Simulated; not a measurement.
# GaCO (quartet): PBE, BLYP, r2SCAN, B97M-V, PBE0, B3LYP, wB97M-V, B2PLYP over vertical spin and charge gaps, def2-QZVPP, part 2 of 3

Gaussian basis; def2-QZVPP, all electrons in the functionals, frozen cores in the correlation of double hybrids and RPA.

## Step 14: B97M-V, charge 0, quartet

Contents of in.yaml:

```yaml
crystal:
  periodic: [false, false, false]
  atoms:
    - {symbol: Ga, position_ang: [0.000000, 0.000000, 1.613200]}
    - {symbol: C, position_ang: [0.000000, 0.000000, -0.226200]}
    - {symbol: O, position_ang: [0.000000, 0.000000, -1.387000]}
basis:
  gaussian: {orbitals: "def2-QZVPP.json"}
magnetization: {spin_polarized: true, initial_magnetization: 3}
hamiltonian: {xc: {name: B97M-V}}
```

Command:

```
dft run in.yaml --threads 1 --pin off --events-out ev --progress --plain --max-ram 2393MiB
```

Output, shortened:

```text
Functional definition: B97M-V
  name "B97M-V"
  cite "Mardirossian & Head-Gordon, J. Chem. Phys. 142, 074111 (2015) doi:10.1063/1.4907719"
  cite "Becke, J. Chem. Phys. 107, 8554 (1997) doi:10.1063/1.475007"
  cite "Vydrov & Van Voorhis, J. Chem. Phys. 133, 244103 (2010) doi:10.1063/1.3521275"
  # Of w^i u^j: cxij and so on, Table III.
[...]
  gx(w, u) = cx00 + cx01*u + cx02*u^2 + (cx10 + cx11*u)*w
[...]
  gos(w, u) = cos00 + cos01*u + cos03*u^3 + cos10*w + cos32*w^3*u^2
[...]
      + integral(e_c_pw_mod_opposite_spin*gos(b97_w_opposite, b97_u_opposite)) + vv10(b, c)
854 factors; their error is unknown
[...]
mean field -55450.07365995 eV, -2037.7526215931 hartree, gradient 4.4e-5 eV, S^2 3.753337; 0 other end points of the search recorded, 0 dependent functions left out
reference -55450.07371849 eV, -2037.7526237445 hartree; 24, 21 occupied and 179, 182 virtual orbitals, 854 factors
Total energy: -55450.07371849 eV, -2037.7526237445 hartree
```

It took 20 s on 1 thread of Arm Neoverse V1, shared host; peak memory 0.34 GiB.

From the report: ⟨S²⟩ of the determinant 3.753 (pure quartet: 3.75).

## Step 15: B97M-V, charge 0, doublet

Edit in.yaml of step 14 so:

```diff
@@ -8,3 +8,3 @@
   gaussian: {orbitals: "def2-QZVPP.json"}
-magnetization: {spin_polarized: true, initial_magnetization: 3}
+magnetization: {spin_polarized: true, initial_magnetization: 1}
 hamiltonian: {xc: {name: B97M-V}}
```

Launched as before.

Output, shortened:

```text
Functional definition: B97M-V
  name "B97M-V"
  cite "Mardirossian & Head-Gordon, J. Chem. Phys. 142, 074111 (2015) doi:10.1063/1.4907719"
  cite "Becke, J. Chem. Phys. 107, 8554 (1997) doi:10.1063/1.475007"
  cite "Vydrov & Van Voorhis, J. Chem. Phys. 133, 244103 (2010) doi:10.1063/1.3521275"
  # Of w^i u^j: cxij and so on, Table III.
[...]
  gx(w, u) = cx00 + cx01*u + cx02*u^2 + (cx10 + cx11*u)*w
[...]
  gos(w, u) = cos00 + cos01*u + cos03*u^3 + cos10*w + cos32*w^3*u^2
[...]
      + integral(e_c_pw_mod_opposite_spin*gos(b97_w_opposite, b97_u_opposite)) + vv10(b, c)
854 factors; their error is unknown
[...]
mean field -55451.76230259 eV, -2037.8146780659 hartree, gradient 4.6e-5 eV, S^2 0.752690; 5 other end points of the search recorded, 0 dependent functions left out
reference -55451.76235710 eV, -2037.8146800688 hartree; 23, 22 occupied and 180, 181 virtual orbitals, 854 factors
Total energy: -55451.76235710 eV, -2037.8146800688 hartree
```

Run time: 65 s. Hardware: 1 thread of Arm Neoverse V1, shared host; peak memory 0.51 GiB.

From the report: ⟨S²⟩ of the determinant 0.753 (pure doublet: 0.75).

From charge 0, quartet: -1.689 eV.

## Step 16: B97M-V, charge 1, triplet

Edit in.yaml of step 15 so:

```diff
@@ -8,3 +8,4 @@
   gaussian: {orbitals: "def2-QZVPP.json"}
-magnetization: {spin_polarized: true, initial_magnetization: 1}
+total_charge: 1
+magnetization: {spin_polarized: true, initial_magnetization: 2}
 hamiltonian: {xc: {name: B97M-V}}
```

Same command.

Output, shortened:

```text
Functional definition: B97M-V
  name "B97M-V"
  cite "Mardirossian & Head-Gordon, J. Chem. Phys. 142, 074111 (2015) doi:10.1063/1.4907719"
  cite "Becke, J. Chem. Phys. 107, 8554 (1997) doi:10.1063/1.475007"
  cite "Vydrov & Van Voorhis, J. Chem. Phys. 133, 244103 (2010) doi:10.1063/1.3521275"
  # Of w^i u^j: cxij and so on, Table III.
[...]
  gx(w, u) = cx00 + cx01*u + cx02*u^2 + (cx10 + cx11*u)*w
[...]
  gos(w, u) = cos00 + cos01*u + cos03*u^3 + cos10*w + cos32*w^3*u^2
[...]
      + integral(e_c_pw_mod_opposite_spin*gos(b97_w_opposite, b97_u_opposite)) + vv10(b, c)
854 factors; their error is unknown
[...]
mean field -55442.49522214 eV, -2037.4741191405 hartree, gradient 5.5e-5 eV, S^2 2.003249; 4 other end points of the search recorded, 0 dependent functions left out
reference -55442.49528782 eV, -2037.4741215543 hartree; 23, 21 occupied and 180, 182 virtual orbitals, 854 factors
Total energy: -55442.49528782 eV, -2037.4741215543 hartree
```

It took 56 s on 1 thread of Arm Neoverse V1, shared host; peak memory 0.5 GiB.

From the report: ⟨S²⟩ of the determinant 2.003 (pure triplet: 2.00).

From charge 0, quartet: +7.578 eV.

## Step 17: B97M-V, charge 1, quintet

Edit in.yaml of step 16 so:

```diff
@@ -9,3 +9,3 @@
 total_charge: 1
-magnetization: {spin_polarized: true, initial_magnetization: 2}
+magnetization: {spin_polarized: true, initial_magnetization: 4}
 hamiltonian: {xc: {name: B97M-V}}
```

The command is unchanged.

Output, shortened:

```text
Functional definition: B97M-V
  name "B97M-V"
  cite "Mardirossian & Head-Gordon, J. Chem. Phys. 142, 074111 (2015) doi:10.1063/1.4907719"
  cite "Becke, J. Chem. Phys. 107, 8554 (1997) doi:10.1063/1.475007"
  cite "Vydrov & Van Voorhis, J. Chem. Phys. 133, 244103 (2010) doi:10.1063/1.3521275"
  # Of w^i u^j: cxij and so on, Table III.
[...]
  gx(w, u) = cx00 + cx01*u + cx02*u^2 + (cx10 + cx11*u)*w
[...]
  gos(w, u) = cos00 + cos01*u + cos03*u^3 + cos10*w + cos32*w^3*u^2
[...]
      + integral(e_c_pw_mod_opposite_spin*gos(b97_w_opposite, b97_u_opposite)) + vv10(b, c)
854 factors; their error is unknown
[...]
mean field -55436.87662177 eV, -2037.2676393854 hartree, gradient 8.3e-5 eV, S^2 6.009854; 2 other end points of the search recorded, 0 dependent functions left out
reference -55436.87668854 eV, -2037.2676418394 hartree; 24, 20 occupied and 179, 183 virtual orbitals, 854 factors
Total energy: -55436.87668854 eV, -2037.2676418394 hartree
```

Wall time 52 s (1 thread of Arm Neoverse V1, shared host); peak memory 0.5 GiB.

From the report: ⟨S²⟩ of the determinant 6.010 (pure quintet: 6.00).

From charge 0, quartet: +13.197 eV.

## Step 18: PBE0, charge 0, quartet

Edit in.yaml of step 17 so:

```diff
@@ -8,4 +8,4 @@
   gaussian: {orbitals: "def2-QZVPP.json"}
-total_charge: 1
-magnetization: {spin_polarized: true, initial_magnetization: 4}
-hamiltonian: {xc: {name: B97M-V}}
+magnetization: {spin_polarized: true, initial_magnetization: 3}
+hamiltonian: {xc: {name: PBE0}}
+output: {orbitals: {seedname: orbitals}}
```

The command is unchanged.

Output, shortened:

```text
Functional definition: PBE0
  name "PBE0"
  cite "Adamo & Barone, J. Chem. Phys. 110, 6158 (1999) doi:10.1063/1.478522"
  cite "Perdew, Burke & Ernzerhof, Phys. Rev. Lett. 77, 3865 (1996) doi:10.1103/PhysRevLett.77.3865"
  parent pbe
[...]
921 factors; their error is unknown
[...]
mean field -55450.78884613 eV, -2037.7789042005 hartree, gradient 4.1e-5 eV, S^2 3.753572; 0 other end points of the search recorded, 0 dependent functions left out
reference -55450.78887787 eV, -2037.7789053669 hartree; 24, 21 occupied and 179, 182 virtual orbitals, 921 factors
Total energy: -55450.78887787 eV, -2037.7789053669 hartree
```

It took 9.5 s on 1 thread of Arm Neoverse V1, shared host; peak memory 0.45 GiB.

From the report: ⟨S²⟩ of the determinant 3.754 (pure quartet: 3.75).

## Step 19: PBE0, charge 0, doublet

Edit in.yaml of step 18 so:

```diff
@@ -8,3 +8,3 @@
   gaussian: {orbitals: "def2-QZVPP.json"}
-magnetization: {spin_polarized: true, initial_magnetization: 3}
+magnetization: {spin_polarized: true, initial_magnetization: 1}
 hamiltonian: {xc: {name: PBE0}}
```

Same command.

Output, shortened:

```text
Functional definition: PBE0
  name "PBE0"
  cite "Adamo & Barone, J. Chem. Phys. 110, 6158 (1999) doi:10.1063/1.478522"
  cite "Perdew, Burke & Ernzerhof, Phys. Rev. Lett. 77, 3865 (1996) doi:10.1103/PhysRevLett.77.3865"
  parent pbe
[...]
921 factors; their error is unknown
[...]
mean field -55452.21358047 eV, -2037.8312622220 hartree, gradient 3.9e-5 eV, S^2 0.753365; 1 other end points of the search recorded, 0 dependent functions left out
reference -55452.21360889 eV, -2037.8312632665 hartree; 23, 22 occupied and 180, 181 virtual orbitals, 921 factors
Total energy: -55452.21360889 eV, -2037.8312632665 hartree
```

Run time: 14 s. Hardware: 1 thread of Arm Neoverse V1, shared host; peak memory 0.45 GiB.

From the report: ⟨S²⟩ of the determinant 0.753 (pure doublet: 0.75).

From charge 0, quartet: -1.425 eV.

## Step 20: PBE0, charge 1, triplet

Edit in.yaml of step 19 so:

```diff
@@ -8,3 +8,4 @@
   gaussian: {orbitals: "def2-QZVPP.json"}
-magnetization: {spin_polarized: true, initial_magnetization: 1}
+total_charge: 1
+magnetization: {spin_polarized: true, initial_magnetization: 2}
 hamiltonian: {xc: {name: PBE0}}
```

Launched as before.

Output, shortened:

```text
Functional definition: PBE0
  name "PBE0"
  cite "Adamo & Barone, J. Chem. Phys. 110, 6158 (1999) doi:10.1063/1.478522"
  cite "Perdew, Burke & Ernzerhof, Phys. Rev. Lett. 77, 3865 (1996) doi:10.1103/PhysRevLett.77.3865"
  parent pbe
[...]
921 factors; their error is unknown
[...]
mean field -55443.06507645 eV, -2037.4950609004 hartree, gradient 5.3e-5 eV, S^2 2.003285; 2 other end points of the search recorded, 0 dependent functions left out
reference -55443.06511062 eV, -2037.4950621561 hartree; 23, 21 occupied and 180, 182 virtual orbitals, 921 factors
Total energy: -55443.06511062 eV, -2037.4950621561 hartree
```

Run time: 24 s. Hardware: 1 thread of Arm Neoverse V1, shared host; peak memory 0.5 GiB.

From the report: ⟨S²⟩ of the determinant 2.003 (pure triplet: 2.00).

From charge 0, quartet: +7.724 eV.

## Step 21: PBE0, charge 1, quintet

Edit in.yaml of step 20 so:

```diff
@@ -9,3 +9,3 @@
 total_charge: 1
-magnetization: {spin_polarized: true, initial_magnetization: 2}
+magnetization: {spin_polarized: true, initial_magnetization: 4}
 hamiltonian: {xc: {name: PBE0}}
```

Launched as before.

Output, shortened:

```text
Functional definition: PBE0
  name "PBE0"
  cite "Adamo & Barone, J. Chem. Phys. 110, 6158 (1999) doi:10.1063/1.478522"
  cite "Perdew, Burke & Ernzerhof, Phys. Rev. Lett. 77, 3865 (1996) doi:10.1103/PhysRevLett.77.3865"
  parent pbe
[...]
921 factors; their error is unknown
[...]
mean field -55437.46813120 eV, -2037.2893769560 hartree, gradient 2.0e-5 eV, S^2 6.008520; 2 other end points of the search recorded, 0 dependent functions left out
reference -55437.46816632 eV, -2037.2893782469 hartree; 24, 20 occupied and 179, 183 virtual orbitals, 921 factors
Total energy: -55437.46816632 eV, -2037.2893782469 hartree
```

Wall time 30 s (1 thread of Arm Neoverse V1, shared host); peak memory 0.51 GiB.

From the report: ⟨S²⟩ of the determinant 6.009 (pure quintet: 6.00).

From charge 0, quartet: +13.321 eV.

## Step 22: B3LYP, charge 0, quartet

Contents of in.yaml:

```yaml
crystal:
  periodic: [false, false, false]
  atoms:
    - {symbol: Ga, position_ang: [0.000000, 0.000000, 1.613200]}
    - {symbol: C, position_ang: [0.000000, 0.000000, -0.226200]}
    - {symbol: O, position_ang: [0.000000, 0.000000, -1.387000]}
basis:
  gaussian: {orbitals: "def2-QZVPP.json"}
magnetization: {spin_polarized: true, initial_magnetization: 3}
hamiltonian: {xc: {name: B3LYP}}
```

The command is unchanged.

Output, shortened:

```text
Functional definition: B3LYP
  name "B3LYP"
  cite "Stephens, Devlin, Chabalowski & Frisch, J. Phys. Chem. 98, 11623 (1994) doi:10.1021/j100096a001"
  cite "Becke, Phys. Rev. A 38, 3098 (1988) doi:10.1103/PhysRevA.38.3098"
  cite "Lee, Yang & Parr, Phys. Rev. B 37, 785 (1988) doi:10.1103/PhysRevB.37.785"
  cite "Vosko, Wilk & Nusair, Can. J. Phys. 58, 1200 (1980) doi:10.1139/p80-159"
[...]
916 factors; their error is unknown
[...]
mean field -55462.36216852 eV, -2038.2042159538 hartree, gradient 8.0e-5 eV, S^2 3.752874; 0 other end points of the search recorded, 0 dependent functions left out
reference -55462.36236901 eV, -2038.2042233215 hartree; 24, 21 occupied and 179, 182 virtual orbitals, 916 factors
Total energy: -55462.36236901 eV, -2038.2042233215 hartree
```

Run time: 11 s. Hardware: 1 thread of Arm Neoverse V1, shared host; peak memory 0.45 GiB.

From the report: ⟨S²⟩ of the determinant 3.753 (pure quartet: 3.75).

## Step 23: B3LYP, charge 0, doublet

Edit in.yaml of step 22 so:

```diff
@@ -8,3 +8,3 @@
   gaussian: {orbitals: "def2-QZVPP.json"}
-magnetization: {spin_polarized: true, initial_magnetization: 3}
+magnetization: {spin_polarized: true, initial_magnetization: 1}
 hamiltonian: {xc: {name: B3LYP}}
```

Launched as before.

Output, shortened:

```text
Functional definition: B3LYP
  name "B3LYP"
  cite "Stephens, Devlin, Chabalowski & Frisch, J. Phys. Chem. 98, 11623 (1994) doi:10.1021/j100096a001"
  cite "Becke, Phys. Rev. A 38, 3098 (1988) doi:10.1103/PhysRevA.38.3098"
  cite "Lee, Yang & Parr, Phys. Rev. B 37, 785 (1988) doi:10.1103/PhysRevB.37.785"
  cite "Vosko, Wilk & Nusair, Can. J. Phys. 58, 1200 (1980) doi:10.1139/p80-159"
[...]
916 factors; their error is unknown
[...]
mean field -55464.10535505 eV, -2038.2682768773 hartree, gradient 7.2e-5 eV, S^2 0.752352; 3 other end points of the search recorded, 0 dependent functions left out
reference -55464.10555718 eV, -2038.2682843053 hartree; 23, 22 occupied and 180, 181 virtual orbitals, 916 factors
Total energy: -55464.10555718 eV, -2038.2682843053 hartree
```

It took 24 s on 1 thread of Arm Neoverse V1, shared host; peak memory 0.46 GiB.

From the report: ⟨S²⟩ of the determinant 0.752 (pure doublet: 0.75).

From charge 0, quartet: -1.743 eV.

## Step 24: B3LYP, charge 1, triplet

Edit in.yaml of step 23 so:

```diff
@@ -8,3 +8,4 @@
   gaussian: {orbitals: "def2-QZVPP.json"}
-magnetization: {spin_polarized: true, initial_magnetization: 1}
+total_charge: 1
+magnetization: {spin_polarized: true, initial_magnetization: 2}
 hamiltonian: {xc: {name: B3LYP}}
```

Same command.

Output, shortened:

```text
Functional definition: B3LYP
  name "B3LYP"
  cite "Stephens, Devlin, Chabalowski & Frisch, J. Phys. Chem. 98, 11623 (1994) doi:10.1021/j100096a001"
  cite "Becke, Phys. Rev. A 38, 3098 (1988) doi:10.1103/PhysRevA.38.3098"
  cite "Lee, Yang & Parr, Phys. Rev. B 37, 785 (1988) doi:10.1103/PhysRevB.37.785"
  cite "Vosko, Wilk & Nusair, Can. J. Phys. 58, 1200 (1980) doi:10.1139/p80-159"
[...]
916 factors; their error is unknown
[...]
mean field -55454.69699349 eV, -2037.9225259671 hartree, gradient 5.9e-5 eV, S^2 2.002618; 4 other end points of the search recorded, 0 dependent functions left out
reference -55454.69720178 eV, -2037.9225336216 hartree; 23, 21 occupied and 180, 182 virtual orbitals, 916 factors
Total energy: -55454.69720178 eV, -2037.9225336216 hartree
```

Run time: 35 s. Hardware: 1 thread of Arm Neoverse V1, shared host; peak memory 0.5 GiB.

From the report: ⟨S²⟩ of the determinant 2.003 (pure triplet: 2.00).

From charge 0, quartet: +7.665 eV.

## Step 25: B3LYP, charge 1, quintet

Edit in.yaml of step 24 so:

```diff
@@ -9,3 +9,3 @@
 total_charge: 1
-magnetization: {spin_polarized: true, initial_magnetization: 2}
+magnetization: {spin_polarized: true, initial_magnetization: 4}
 hamiltonian: {xc: {name: B3LYP}}
```

Launched as before.

Output, shortened:

```text
Functional definition: B3LYP
  name "B3LYP"
  cite "Stephens, Devlin, Chabalowski & Frisch, J. Phys. Chem. 98, 11623 (1994) doi:10.1021/j100096a001"
  cite "Becke, Phys. Rev. A 38, 3098 (1988) doi:10.1103/PhysRevA.38.3098"
  cite "Lee, Yang & Parr, Phys. Rev. B 37, 785 (1988) doi:10.1103/PhysRevB.37.785"
  cite "Vosko, Wilk & Nusair, Can. J. Phys. 58, 1200 (1980) doi:10.1139/p80-159"
[...]
916 factors; their error is unknown
[...]
mean field -55448.91702059 eV, -2037.7101158810 hartree, gradient 4.5e-5 eV, S^2 6.007096; 2 other end points of the search recorded, 0 dependent functions left out
reference -55448.91723025 eV, -2037.7101235857 hartree; 24, 20 occupied and 179, 183 virtual orbitals, 916 factors
Total energy: -55448.91723025 eV, -2037.7101235857 hartree
```

It took 27 s on 1 thread of Arm Neoverse V1, shared host; peak memory 0.5 GiB.

From the report: ⟨S²⟩ of the determinant 6.007 (pure quintet: 6.00).

From charge 0, quartet: +13.445 eV.

[end of part 2 of 3]
